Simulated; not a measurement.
# C₂H₃BrFGa: single points with varied inputs

Aim: run C₂H₃BrFGa under a spread of inputs, and see what each costs and gives.

Method: the settings change from run to run; program: unnamed code, Gaussian basis.

## (1) The molecule

An earlier PBE0-D4 in a triple-zeta def2 set relaxation fixed the geometry.

SMILES `C=[CH][Ga]([F])[Br]`, 8 atoms, charge 0, spin multiplicity 1.

Atoms are counted from 1 here; the program's logs count them from 0.

Bond lengths: C1–C2 1.331 Å, C1–H6 1.088 Å, C1–H7 1.086 Å, C2–Ga3 1.926 Å, C2–H8 1.086 Å, Ga3–F4 1.752 Å, Ga3–Br5 2.270 Å. Angles: C2–C1–H6 121.7°, C2–C1–H7 122.1°, H6–C1–H7 116.2°, C1–C2–Ga3 119.8°, C1–C2–H8 120.0°, Ga3–C2–H8 120.2°, C2–Ga3–F4 117.9°, C2–Ga3–Br5 128.3°, F4–Ga3–Br5 113.8°.

## (2) CAM-B3LYP/def2-SVP

Options: D3(BJ) dispersion.

File in.yaml:

```yaml
crystal:
  periodic: [false, false, false]
  atoms:
    - {symbol: C, position_ang: [-0.928545, -0.539636, 1.011014]}
    - {symbol: C, position_ang: [0.123706, 0.211397, 0.695674]}
    - {symbol: Ga, position_ang: [0.693445, 0.338323, -1.140078]}
    - {symbol: F, position_ang: [-0.213041, -0.556908, -2.342776]}
    - {symbol: Br, position_ang: [2.430813, 1.522657, -1.995595]}
    - {symbol: H, position_ang: [-1.276777, -0.633397, 2.037007]}
    - {symbol: H, position_ang: [-1.488454, -1.093106, 0.262987]}
    - {symbol: H, position_ang: [0.658853, 0.750660, 1.471766]}
basis:
  gaussian: {orbitals: def2-SVP}
hamiltonian: {xc: {name: CAM-B3LYP}, dispersion: d3bj}
output: {forces: true}
```

Started as:

```
$ dft run in.yaml --threads 4 --pin off --events-out ev --progress --plain --max-ram 10444MiB
```

The program printed, cut to the lines that bear on the results:

```text
Functional definition: CAM-B3LYP
  name "CAM-B3LYP"
  cite "Yanai, Tew & Handy, Chem. Phys. Lett. 393, 51 (2004) doi:10.1016/j.cplett.2004.06.011"
  cite "Iikura, Tsuneda, Yanai & Hirao, J. Chem. Phys. 115, 3540 (2001) doi:10.1063/1.1383587"
  cite "Becke, Phys. Rev. A 38, 3098 (1988) doi:10.1103/PhysRevA.38.3098"
  cite "Lee, Yang & Parr, Phys. Rev. B 37, 785 (1988) doi:10.1103/PhysRevB.37.785"
  cite "Vosko, Wilk & Nusair, Can. J. Phys. 58, 1200 (1980) doi:10.1139/p80-159"
[...]
  # Exact exchange under (alpha + beta erf(omega r))/r, Becke's under what is left of 1/r.
[...]
1195 factors; integrals over basis functions are off by at most 1.3e-3 eV
299 factors; integrals over basis functions are off by at most 5.3e-6 eV
[...]
mean field -127252.00009600 eV, -4676.4247490243 hartree, gradient 5.7e-5 eV, S^2 0.000000; 0 other end points of the search recorded, 0 dependent functions left out
[...]
reference -127252.00022038 eV, -4676.4247535954 hartree; 45, 45 occupied and 76, 76 virtual orbitals, 1195 factors
Total energy: -127252.15380336 eV, -4676.4303976657 hartree
Atom 0 at    -0.928545    -0.539636     1.011014 Å, force    -0.005854     0.000450     0.030081 eV/Å
Atom 1 at     0.123706     0.211397     0.695674 Å, force     0.122173     0.033447    -0.356726 eV/Å
Atom 2 at     0.693445     0.338323    -1.140078 Å, force    -0.067272    -0.065820    -0.085118 eV/Å
Atom 3 at    -0.213041    -0.556908    -2.342776 Å, force     0.067374     0.072443     0.124013 eV/Å
Atom 4 at     2.430813     1.522657    -1.995595 Å, force     0.000415     0.001244     0.005499 eV/Å
Atom 5 at    -1.276777    -0.633397     2.037007 Å, force    -0.098325    -0.027209     0.284736 eV/Å
Atom 6 at    -1.488454    -1.093106     0.262987 Å, force    -0.159525    -0.158818    -0.219679 eV/Å
Atom 7 at     0.658853     0.750660     1.471766 Å, force     0.141015     0.144263     0.217193 eV/Å
Dipole moment:    -0.131944     0.001530     0.608828 e Å
```

It took 2.7 s on 4 threads of Arm Neoverse V1, shared host; peak memory 0.35 GiB.

Largest force 0.379 eV/Å, dipole 2.99 D.

## (3) SPW92/STO-3G

Options: atoms shaken by 0.15 Å, the search for lower states set to light.

File in.yaml:

```yaml
crystal:
  periodic: [false, false, false]
  atoms:
    - {symbol: C, position_ang: [-0.857852, -0.732327, 0.927380]}
    - {symbol: C, position_ang: [0.098706, 0.436286, 0.788956]}
    - {symbol: Ga, position_ang: [0.875449, 0.277335, -1.251489]}
    - {symbol: F, position_ang: [-0.202424, -0.630362, -2.177796]}
    - {symbol: Br, position_ang: [2.522505, 1.230782, -2.039361]}
    - {symbol: H, position_ang: [-1.218561, -0.891490, 2.019829]}
    - {symbol: H, position_ang: [-1.590842, -1.120355, 0.004777]}
    - {symbol: H, position_ang: [0.635838, 0.987079, 1.766544]}
basis:
  gaussian: {orbitals: STO-3G}
hamiltonian: {xc: {name: SPW92}}
scf: {lower_state_search: light}
output: {forces: true}
```

Same command.

The program printed, cut to the lines that bear on the results:

```text
Functional definition: SPW92
  name "SPW92"
  cite "Dirac, Proc. Camb. Phil. Soc. 26, 376 (1930) doi:10.1017/S0305004100016108"
  cite "Slater, Phys. Rev. 81, 385 (1951) doi:10.1103/PhysRev.81.385"
  cite "Perdew & Wang, Phys. Rev. B 45, 13244 (1992) doi:10.1103/PhysRevB.45.13244"
[...]
613 factors; integrals over basis functions are off by at most 5.8e-5 eV
[...]
mean field -125588.49316663 eV, -4615.2919969355 hartree, gradient 1.7e-5 eV, S^2 0.000000; 4 other end points of the search recorded, 0 dependent functions left out
[...]
reference -125588.49318811 eV, -4615.2919977248 hartree; 45, 45 occupied and 9, 9 virtual orbitals, 613 factors
Total energy: -125588.49318811 eV, -4615.2919977248 hartree
Atom 0 at    -0.857852    -0.732327     0.927380 Å, force     0.911484     4.534808    -0.088795 eV/Å
Atom 1 at     0.098706     0.436286     0.788956 Å, force    -1.212636    -4.179365    -1.291126 eV/Å
Atom 2 at     0.875449     0.277335    -1.251489 Å, force    -3.191612    -0.880031     1.754511 eV/Å
Atom 3 at    -0.202424    -0.630362    -2.177796 Å, force     1.675226     1.477779     1.826042 eV/Å
Atom 4 at     2.522505     1.230782    -2.039361 Å, force     0.503671     0.214662    -0.148685 eV/Å
Atom 5 at    -1.218561    -0.891490     2.019829 Å, force     0.239733    -0.275422    -1.916332 eV/Å
Atom 6 at    -1.590842    -1.120355     0.004777 Å, force     2.701128     1.033409     2.765830 eV/Å
Atom 7 at     0.635838     0.987079     1.766544 Å, force    -1.626994    -1.925841    -2.901444 eV/Å
Dipole moment:    -0.072414    -0.050623     0.007962 e Å
```

Wall time 1.1 s (4 threads of Arm Neoverse V1, shared host).

Largest force 4.626 eV/Å, dipole 0.43 D.

## (4) B3LYP5/ANO-RCC-VTZP

Options: atoms shaken by 0.03 Å, relativity set to none.

File in.yaml:

```yaml
crystal:
  periodic: [false, false, false]
  atoms:
    - {symbol: C, position_ang: [-0.895886, -0.437013, 1.004829]}
    - {symbol: C, position_ang: [0.155398, 0.191712, 0.710772]}
    - {symbol: Ga, position_ang: [0.678834, 0.352022, -1.172090]}
    - {symbol: F, position_ang: [-0.215341, -0.567936, -2.333167]}
    - {symbol: Br, position_ang: [2.402810, 1.541966, -2.022028]}
    - {symbol: H, position_ang: [-1.285538, -0.698951, 2.038002]}
    - {symbol: H, position_ang: [-1.476235, -1.072722, 0.240662]}
    - {symbol: H, position_ang: [0.646319, 0.737152, 1.491648]}
basis:
  gaussian: {orbitals: ANO-RCC-VTZP}
hamiltonian: {xc: {name: B3LYP5}, pseudopotentials: {relativity: none}}
output: {forces: true}
```

Launched as before.

The program printed, cut to the lines that bear on the results:

```text
Functional definition: B3LYP5
  name "B3LYP5"
  cite "Stephens, Devlin, Chabalowski & Frisch, J. Phys. Chem. 98, 11623 (1994) doi:10.1021/j100096a001"
  cite "Becke, Phys. Rev. A 38, 3098 (1988) doi:10.1103/PhysRevA.38.3098"
  cite "Lee, Yang & Parr, Phys. Rev. B 37, 785 (1988) doi:10.1103/PhysRevB.37.785"
  cite "Vosko, Wilk & Nusair, Can. J. Phys. 58, 1200 (1980) doi:10.1139/p80-159"
[...]
1782 factors; their error is unknown
[...]
mean field -126369.50059173 eV, -4643.9934904220 hartree, gradient 6.3e-5 eV, S^2 0.000000; 0 other end points of the search recorded, 0 dependent functions left out
[...]
reference -126369.50090515 eV, -4643.9935019400 hartree; 45, 45 occupied and 173, 173 virtual orbitals, 1782 factors
WARN: the results are in doubt because the basis set is contracted for relativity, which is off
Total energy: -126369.50090515 eV, -4643.9935019400 hartree
Atom 0 at    -0.895886    -0.437013     1.004829 Å, force    -5.405663    -5.112774     0.919928 eV/Å
Atom 1 at     0.155398     0.191712     0.710772 Å, force     3.385542     2.745628    -1.767768 eV/Å
Atom 2 at     0.678834     0.352022    -1.172090 Å, force     0.264040     0.256006     1.435879 eV/Å
Atom 3 at    -0.215341    -0.567936    -2.333167 Å, force    -0.400652    -0.364685    -0.506878 eV/Å
Atom 4 at     2.402810     1.541966    -2.022028 Å, force     0.129718     0.114536    -0.134575 eV/Å
Atom 5 at    -1.285538    -0.698951     2.038002 Å, force     0.594445     0.925237    -1.023535 eV/Å
Atom 6 at    -1.476235    -1.072722     0.240662 Å, force     0.822184     1.219748     0.949834 eV/Å
Atom 7 at     0.646319     0.737152     1.491648 Å, force     0.610387     0.216304     0.127114 eV/Å
Dipole moment:    -0.109280     0.024334     0.590816 e Å
In doubt: the basis set is contracted for relativity, which is off
```

It took 13 s on 4 threads of Arm Neoverse V1, shared host; peak memory 0.97 GiB.

Largest force 7.497 eV/Å, dipole 2.89 D. The log holds a warning on this run.

## (5) CAM-B3LYP/def2-SVP

This run has charge -1, multiplicity 2, finite nuclei, D3(BJ) dispersion.

File in.yaml:

```yaml
crystal:
  periodic: [false, false, false]
  atoms:
    - {symbol: C, position_ang: [-0.928545, -0.539636, 1.011014]}
    - {symbol: C, position_ang: [0.123706, 0.211397, 0.695674]}
    - {symbol: Ga, position_ang: [0.693445, 0.338323, -1.140078]}
    - {symbol: F, position_ang: [-0.213041, -0.556908, -2.342776]}
    - {symbol: Br, position_ang: [2.430813, 1.522657, -1.995595]}
    - {symbol: H, position_ang: [-1.276777, -0.633397, 2.037007]}
    - {symbol: H, position_ang: [-1.488454, -1.093106, 0.262987]}
    - {symbol: H, position_ang: [0.658853, 0.750660, 1.471766]}
basis:
  gaussian: {orbitals: def2-SVP, nuclear_model: gaussian}
total_charge: -1
magnetization: {spin_polarized: true, initial_magnetization: 1}
hamiltonian: {xc: {name: CAM-B3LYP}, dispersion: d3bj}
output: {forces: true}
```

Launched as before.

The program printed, cut to the lines that bear on the results:

```text
Functional definition: CAM-B3LYP
  name "CAM-B3LYP"
  cite "Yanai, Tew & Handy, Chem. Phys. Lett. 393, 51 (2004) doi:10.1016/j.cplett.2004.06.011"
  cite "Iikura, Tsuneda, Yanai & Hirao, J. Chem. Phys. 115, 3540 (2001) doi:10.1063/1.1383587"
  cite "Becke, Phys. Rev. A 38, 3098 (1988) doi:10.1103/PhysRevA.38.3098"
  cite "Lee, Yang & Parr, Phys. Rev. B 37, 785 (1988) doi:10.1103/PhysRevB.37.785"
  cite "Vosko, Wilk & Nusair, Can. J. Phys. 58, 1200 (1980) doi:10.1139/p80-159"
[...]
  # Exact exchange under (alpha + beta erf(omega r))/r, Becke's under what is left of 1/r.
[...]
1195 factors; integrals over basis functions are off by at most 1.3e-3 eV
299 factors; integrals over basis functions are off by at most 5.2e-6 eV
[...]
mean field -127251.28125031 eV, -4676.3983319327 hartree, gradient 6.2e-5 eV, S^2 0.766570; 2 other end points of the search recorded, 0 dependent functions left out
[...]
reference -127251.28137601 eV, -4676.3983365521 hartree; 46, 45 occupied and 75, 76 virtual orbitals, 1195 factors
Total energy: -127251.43495899 eV, -4676.4039806224 hartree
Atom 0 at    -0.928545    -0.539636     1.011014 Å, force    -1.676257    -1.128036     0.910163 eV/Å
Atom 1 at     0.123706     0.211397     0.695674 Å, force     1.795587     1.048139    -1.927595 eV/Å
Atom 2 at     0.693445     0.338323    -1.140078 Å, force    -0.495919    -0.046727     1.977059 eV/Å
Atom 3 at    -0.213041    -0.556908    -2.342776 Å, force    -0.389698    -0.433571    -0.807214 eV/Å
Atom 4 at     2.430813     1.522657    -1.995595 Å, force     0.926589     0.614002    -0.560455 eV/Å
Atom 5 at    -1.276777    -0.633397     2.037007 Å, force    -0.178359    -0.075468     0.362119 eV/Å
Atom 6 at    -1.488454    -1.093106     0.262987 Å, force    -0.176099    -0.165451    -0.183901 eV/Å
Atom 7 at     0.658853     0.750660     1.471766 Å, force     0.194157     0.187113     0.229823 eV/Å
Dipole moment:     0.530017     0.372630    -0.193358 e Å
```

Run time: 6 s. Hardware: 4 threads of Arm Neoverse V1, shared host; peak memory 0.55 GiB.

Largest force 2.835 eV/Å, ⟨S²⟩ 0.767.

[end of part 1 of 2]
